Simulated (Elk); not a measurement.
# TaIn2Se2 in Elk: a series of runs

The runs below take TaIn2Se2 through electrostatic potential, single point, with PBE.

All numbers are computed with Elk 11.2.3 (patched build); they aren't measurements. Logs are shortened: lines on timing, memory, paths and dates and some standing lists are left out, and cuts for length are marked.

**1. The cell of the first run**

The cell holds a slab with vacuum, 5 atoms: a = 3.441 Å, b = 3.441 Å, c = 24.348 Å, α = 90.00°, β = 90.00°, γ = 120.00°.

**2. Electrostatic potential, PBE (the (0 0 1) slab of TaInSe2, cut from the database cell, not relaxed)**

The input, elk.in:

```
tasks
  0
  43
  33
  53

xctype
  20

rgkmax
  8.0

gmaxvr
  14.0

lmaxapw
  9

lmaxo
  8

nrmtscf
  1.5

nempty
  8

epspot
  1e-06

epsengy
  1e-05

maxscl
  120

stype
  3

swidth
  0.001837466

plot3d
  0 0 0
  1 0 0
  0 1 0
  0 0 1
  13 13 87

tshift
  .false.

sppath
  './'

avec
  6.50250830151 0.00000000000 0.00000000000
  -3.25125415091 5.63133737741 0.00000000000
  0.00000000000 0.00000000000 46.01085511308

atoms
  3
  'In.in'
  2
  0.3333333300 0.6666666600 0.3080348300   0.000 0.000 0.000
  0.3333333300 0.6666666600 0.6919651700   0.000 0.000 0.000
  'Se.in'
  2
  0.3333333300 0.6666666600 0.4320148478   0.000 0.000 0.000
  0.3333333300 0.6666666600 0.5679851522   0.000 0.000 0.000
  'Ta.in'
  1
  0.6666666700 0.3333333400 0.5000000000   0.000 0.000 0.000

ngridk
  6 6 1
```

The input, In.in:

```
 'In'                                       : spsymb
 'indium'                                   : spname
  -49.0000                                  : spzn
   209300.4102                              : spmass
  0.285714E-06    2.3400    54.7600    600    : rminsp, rmt, rmaxsp, nrmt
  16                                        : nstsp
   1   0   1   2.00000  T                   : nsp, lsp, ksp, occsp, spcore
   2   0   1   2.00000  T
   2   1   1   2.00000  T
   2   1   2   4.00000  T
   3   0   1   2.00000  T
   3   1   1   2.00000  T
   3   1   2   4.00000  T
   3   2   2   4.00000  T
   3   2   3   6.00000  T
   4   0   1   2.00000  T
   4   1   1   2.00000  F
   4   1   2   4.00000  F
   4   2   2   4.00000  F
   4   2   3   6.00000  F
   5   0   1   2.00000  F
   5   1   1   1.00000  F
   1                                        : apword
    0.1500   0  F                           : apwe0, apwdm, apwve
   0                                        : nlx
   5                                        : nlorb
   0   2                                    : lorbl, lorbord
    0.1500   0  F                           : lorbe0, lorbdm, lorbve
    0.1500   1  F
   1   2                                    : lorbl, lorbord
    0.1500   0  F                           : lorbe0, lorbdm, lorbve
    0.1500   1  F
   2   2                                    : lorbl, lorbord
    0.1500   0  F                           : lorbe0, lorbdm, lorbve
    0.1500   1  F
   1   2                                    : lorbl, lorbord
    0.1500   0  F                           : lorbe0, lorbdm, lorbve
   -2.7840   0  T
   2   2                                    : lorbl, lorbord
    0.1500   0  F                           : lorbe0, lorbdm, lorbve
   -0.6687   0  T
```

The input, Se.in:

```
 'Se'                                       : spsymb
 'selenium'                                 : spname
  -34.0000                                  : spzn
   143935.2749                              : spmass
  0.342997E-06    2.1600    37.1314    500    : rminsp, rmt, rmaxsp, nrmt
  12                                        : nstsp
   1   0   1   2.00000  T                   : nsp, lsp, ksp, occsp, spcore
   2   0   1   2.00000  T
   2   1   1   2.00000  T
   2   1   2   4.00000  T
   3   0   1   2.00000  T
   3   1   1   2.00000  T
   3   1   2   4.00000  T
   3   2   2   4.00000  F
   3   2   3   6.00000  F
   4   0   1   2.00000  F
   4   1   1   2.00000  F
   4   1   2   2.00000  F
   1                                        : apword
    0.1500   0  F                           : apwe0, apwdm, apwve
   0                                        : nlx
   5                                        : nlorb
   0   2                                    : lorbl, lorbord
    0.1500   0  F                           : lorbe0, lorbdm, lorbve
    0.1500   1  F
   1   2                                    : lorbl, lorbord
    0.1500   0  F                           : lorbe0, lorbdm, lorbve
    0.1500   1  F
   2   2                                    : lorbl, lorbord
    0.1500   0  F                           : lorbe0, lorbdm, lorbve
    0.1500   1  F
   2   2                                    : lorbl, lorbord
    0.1500   0  F                           : lorbe0, lorbdm, lorbve
   -1.9444   0  T
   0   2                                    : lorbl, lorbord
    0.1500   0  F                           : lorbe0, lorbdm, lorbve
   -0.6402   0  T
```

The input, Ta.in:

```
 'Ta'                                       : spsymb
 'tantalum'                                 : spname
  -73.0000                                  : spzn
   329847.8435                              : spmass
  0.234082E-06    2.5200    44.8877    700    : rminsp, rmt, rmaxsp, nrmt
  21                                        : nstsp
   1   0   1   2.00000  T                   : nsp, lsp, ksp, occsp, spcore
   2   0   1   2.00000  T
   2   1   1   2.00000  T
   2   1   2   4.00000  T
   3   0   1   2.00000  T
   3   1   1   2.00000  T
   3   1   2   4.00000  T
   3   2   2   4.00000  T
   3   2   3   6.00000  T
   4   0   1   2.00000  T
   4   1   1   2.00000  T
   4   1   2   4.00000  T
   4   2   2   4.00000  T
   4   2   3   6.00000  T
   4   3   3   6.00000  F
   4   3   4   8.00000  F
   5   0   1   2.00000  F
   5   1   1   2.00000  F
   5   1   2   4.00000  F
   5   2   2   3.00000  F
   6   0   1   2.00000  F
   1                                        : apword
    0.1500   0  F                           : apwe0, apwdm, apwve
   0                                        : nlx
   7                                        : nlorb
   0   2                                    : lorbl, lorbord
    0.1500   0  F                           : lorbe0, lorbdm, lorbve
    0.1500   1  F
   1   2                                    : lorbl, lorbord
    0.1500   0  F                           : lorbe0, lorbdm, lorbve
    0.1500   1  F
   2   2                                    : lorbl, lorbord
    0.1500   0  F                           : lorbe0, lorbdm, lorbve
    0.1500   1  F
   3   2                                    : lorbl, lorbord
    0.1500   0  F                           : lorbe0, lorbdm, lorbve
    0.1500   1  F
   3   2                                    : lorbl, lorbord
    0.1500   0  F                           : lorbe0, lorbdm, lorbve
   -0.8655   0  T
   0   2                                    : lorbl, lorbord
    0.1500   0  F                           : lorbe0, lorbdm, lorbve
   -2.6690   0  T
   1   2                                    : lorbl, lorbord
    0.1500   0  F                           : lorbe0, lorbdm, lorbve
   -1.3498   0  T
```

Potentials or basis: APW+lo.

Run with:

```
$ OMP_NUM_THREADS=8 elk
```

INFO.OUT:

```text
┌─────────────────────────┐
│ Elk code version 11.2.3 │
└─────────────────────────┘

All units are atomic (Hartree, Bohr, etc.)

┌─────────────────────────────────────────────────┐
│ Ground-state run starting from atomic densities │
└─────────────────────────────────────────────────┘

Lattice vectors :
   6.502508302       0.000000000       0.000000000
  -3.251254151       5.631337377       0.000000000
   0.000000000       0.000000000       46.01085511

Reciprocal lattice vectors :
  0.9662710166      0.5578768316      -0.000000000
   0.000000000       1.115753663       0.000000000
   0.000000000      -0.000000000      0.1365587597

Unit cell volume      :    1684.817121
Brillouin zone volume :   0.1472267882

Muffin-tin inner radius fraction :   0.1000000000E-01

Nuclei treated as point charges

Species : 1 (In)
 parameters loaded from : In.in
 name : indium
 nuclear charge    :   -49.00000000
 electronic charge :    49.00000000
 atomic mass :    209300.4102
 muffin-tin radius :    2.340000000
 number of radial points in muffin-tin :    897
 inner part over the whole radius :   0.9958659060E-02
 number on inner part of muffin-tin    :    644
 approximate nuclear radius :   0.8768807633E-04
 number of mesh points to nuclear radius :    338
 atomic positions (lattice), magnetic fields (Cartesian) :
  1 :   0.33333333  0.66666666  0.30803483    0.00000000  0.00000000  0.00000000
  2 :   0.33333333  0.66666666  0.69196517    0.00000000  0.00000000  0.00000000

Species : 2 (Se)
 parameters loaded from : Se.in
 name : selenium
 nuclear charge    :   -34.00000000
 electronic charge :    34.00000000
 atomic mass :    143935.2749
 muffin-tin radius :    2.160000000
 number of radial points in muffin-tin :    749
 inner part over the whole radius :   0.9887364330E-02
 number on inner part of muffin-tin    :    534
 approximate nuclear radius :   0.7785908700E-04
 number of mesh points to nuclear radius :    273
 atomic positions (lattice), magnetic fields (Cartesian) :
  1 :   0.33333333  0.66666666  0.43201485    0.00000000  0.00000000  0.00000000
  2 :   0.33333333  0.66666666  0.56798515    0.00000000  0.00000000  0.00000000

Species : 3 (Ta)
 parameters loaded from : Ta.in
 name : tantalum
 nuclear charge    :   -73.00000000
 electronic charge :    73.00000000
 atomic mass :    329847.8435
 muffin-tin radius :    2.520000000
 number of radial points in muffin-tin :   1049
 inner part over the whole radius :   0.9965695527E-02
 number on inner part of muffin-tin    :    758
 approximate nuclear radius :   0.1005189763E-03
 number of mesh points to nuclear radius :    409
 atomic positions (lattice), magnetic fields (Cartesian) :
[... 72 lines left out ...]
│ Loop number : 1 │
└─────────────────┘

Energies :
 Fermi                       :    -0.12973969412444E-01
 sum of occupied eigenvalues :     -19526.831612757
 electron kinetic            :      34872.665747878
 core electron kinetic       :      33454.998934466
 Coulomb                     :     -66316.878936203
 Coulomb potential           :     -53263.687112723
 nuclear-nuclear             :      8772.9557424284
 electron-nuclear            :     -96943.080475871
 Madelung                    :     -39685.035379842
 xc potential                :     -1135.8102479121
 exchange                    :     -800.60592712893
 correlation                 :     -13.026244530602
 electron entropic           :    -0.18943572168653E-02
 total energy                :     -32257.847254342
[... 12 lines left out ...]
 interstitial                :    10.92493303
 muffin-tins (core leakage)
  species : 1 (In)
   atom 1                    :    46.61202191     (  0.5608446784E-03)
   atom 2                    :    46.61202191     (  0.5608446784E-03)
  species : 2 (Se)
   atom 1                    :    31.95220168     (  0.2832025684E-03)
   atom 2                    :    31.95220168     (  0.2832025684E-03)
  species : 3 (Ta)
   atom 1                    :    70.94661978     (  0.5622779184E-06)
 total in muffin-tins        :    228.0750670
 total calculated charge     :    238.9979313
 total charge                :    239.0000000
 error                       :   0.2068712502E-02

┌─────────────────┐
│ Loop number : 2 │
└─────────────────┘

Energies :
 Fermi                       :    -0.12477340570393E-01
 sum of occupied eigenvalues :     -19526.140792641
 electron kinetic            :      34872.655180212
 core electron kinetic       :      33454.894962499
 Coulomb                     :     -66316.949221997
 Coulomb potential           :     -53268.084360713
 nuclear-nuclear             :      8772.9557424284
 electron-nuclear            :     -96938.816177802
 Madelung                    :     -39682.907041640
 xc potential                :     -1130.7116121399
 exchange                    :     -800.60306414913
 correlation                 :     -13.025683371384
 electron entropic           :    -0.18906668318791E-02
 total energy                :     -32257.924679972
[... 12 lines left out ...]
 interstitial                :    10.93969899
 muffin-tins (core leakage)
  species : 1 (In)
   atom 1                    :    46.61647846     (  0.5606207394E-03)
   atom 2                    :    46.61647846     (  0.5606207394E-03)
  species : 2 (Se)
   atom 1                    :    31.95018181     (  0.2832232241E-03)
   atom 2                    :    31.95018181     (  0.2832232241E-03)
  species : 3 (Ta)
   atom 1                    :    70.92698047     (  0.5608000464E-06)
 total in muffin-tins        :    228.0603010
 total calculated charge     :    238.9979312
 total charge                :    239.0000000
 error                       :   0.2068838363E-02

RMS change in Kohn-Sham potential (target) :   0.2546273984     (  0.1000000000E-05)
Absolute change in total energy (target)   :   0.7742563021E-01 (  0.1000000000E-04)

[... 18 loops left out; their totals and residuals stand in TOTENERGY.OUT and RMSDVS.OUT ...]

┌──────────────────┐
│ Loop number : 21 │
└──────────────────┘

Energies :
 Fermi                       :     0.58470095715930E-01
 sum of occupied eigenvalues :     -19507.873165749
 electron kinetic            :      34880.092941408
 core electron kinetic       :      33454.243445628
 Coulomb                     :     -66319.520264684
 Coulomb potential           :     -53325.651337129
 nuclear-nuclear             :      8772.9557424284
 electron-nuclear            :     -96886.154799125
 Madelung                    :     -39656.694596119
 xc potential                :     -1062.3147700281
 exchange                    :     -800.72820818198
 correlation                 :     -13.020606831733
 electron entropic           :    -0.17092618637935E-02
 total energy                :     -32253.177847551
[... 12 lines left out ...]
 interstitial                :    11.00803432
 muffin-tins (core leakage)
  species : 1 (In)
   atom 1                    :    46.71748309     (  0.5509499897E-03)
   atom 2                    :    46.71748309     (  0.5509499897E-03)
  species : 2 (Se)
   atom 1                    :    31.84921426     (  0.2807417370E-03)
   atom 2                    :    31.84921426     (  0.2807417370E-03)
  species : 3 (Ta)
   atom 1                    :    70.85857100     (  0.4853593296E-06)
 total in muffin-tins        :    227.9919657
 total calculated charge     :    238.9979602
 total charge                :    239.0000000
 error                       :   0.2039815011E-02

RMS change in Kohn-Sham potential (target) :   0.3671408880E-07 (  0.1000000000E-05)
Absolute change in total energy (target)   :   0.7074380846E-05 (  0.1000000000E-04)

Convergence targets achieved

┌──────────────────┐
│ Loop number : 22 │
└──────────────────┘

Energies :
 Fermi                       :     0.58470083412737E-01
 sum of occupied eigenvalues :     -19507.873168055
 electron kinetic            :      34880.092939004
 core electron kinetic       :      33454.243444356
 Coulomb                     :     -66319.520263775
 Coulomb potential           :     -53325.651350338
 nuclear-nuclear             :      8772.9557424284
 electron-nuclear            :     -96886.154784110
 Madelung                    :     -39656.694588606
 xc potential                :     -1062.3147567207
 exchange                    :     -800.72820812923
 correlation                 :     -13.020606830909
 electron entropic           :    -0.17092616307456E-02
 total energy                :     -32253.177848993
[... 12 lines left out ...]
 interstitial                :    11.00803439
 muffin-tins (core leakage)
  species : 1 (In)
   atom 1                    :    46.71748310     (  0.5509499919E-03)
   atom 2                    :    46.71748310     (  0.5509499919E-03)
  species : 2 (Se)
   atom 1                    :    31.84921427     (  0.2807417366E-03)
   atom 2                    :    31.84921427     (  0.2807417366E-03)
  species : 3 (Ta)
   atom 1                    :    70.85857085     (  0.4853614186E-06)
 total in muffin-tins        :    227.9919656
 total calculated charge     :    238.9979602
 total charge                :    239.0000000
 error                       :   0.2039815014E-02

┌──────────────────────────────┐
│ Self-consistent loop stopped │
└──────────────────────────────┘

Warning : core states of species 1 leak from the muffin-tin :   0.5509499919E-03

Warning : core states of species 2 leak from the muffin-tin :   0.2807417366E-03

Wrote STATE.OUT
```

Wall time 2.4 min (8 threads of Arm Neoverse V1, shared host); peak memory 0.77 GiB.

Results:

| Property | Result |
| --- | --- |
| Free energy | -877653.6801 eV |
| Band gap on the k mesh | none (metal or under the smearing width) |
| Work function | 3.54 eV |
| Density of states at the Fermi level | 6.15 states/eV per cell |

Levels at points of the mesh, in eV from the Fermi level:
```tsv
k point	band 45	band 46	band 47	band 48	band 49	band 50	band 51	band 52
(0.00, 0.00, 0.00)	-2.38	-1.36	-1.36	-0.78	0.99	1.31	2.81	2.81
(0.50, 0.00, 0.00)	-2.74	-1.85	-1.61	-1.52	-1.45	-0.71	2.93	2.98
```

Caveat: levels beside a vacuum are less certain in this program; some core charge leaks from the spheres.

[end of part 1 of 3]
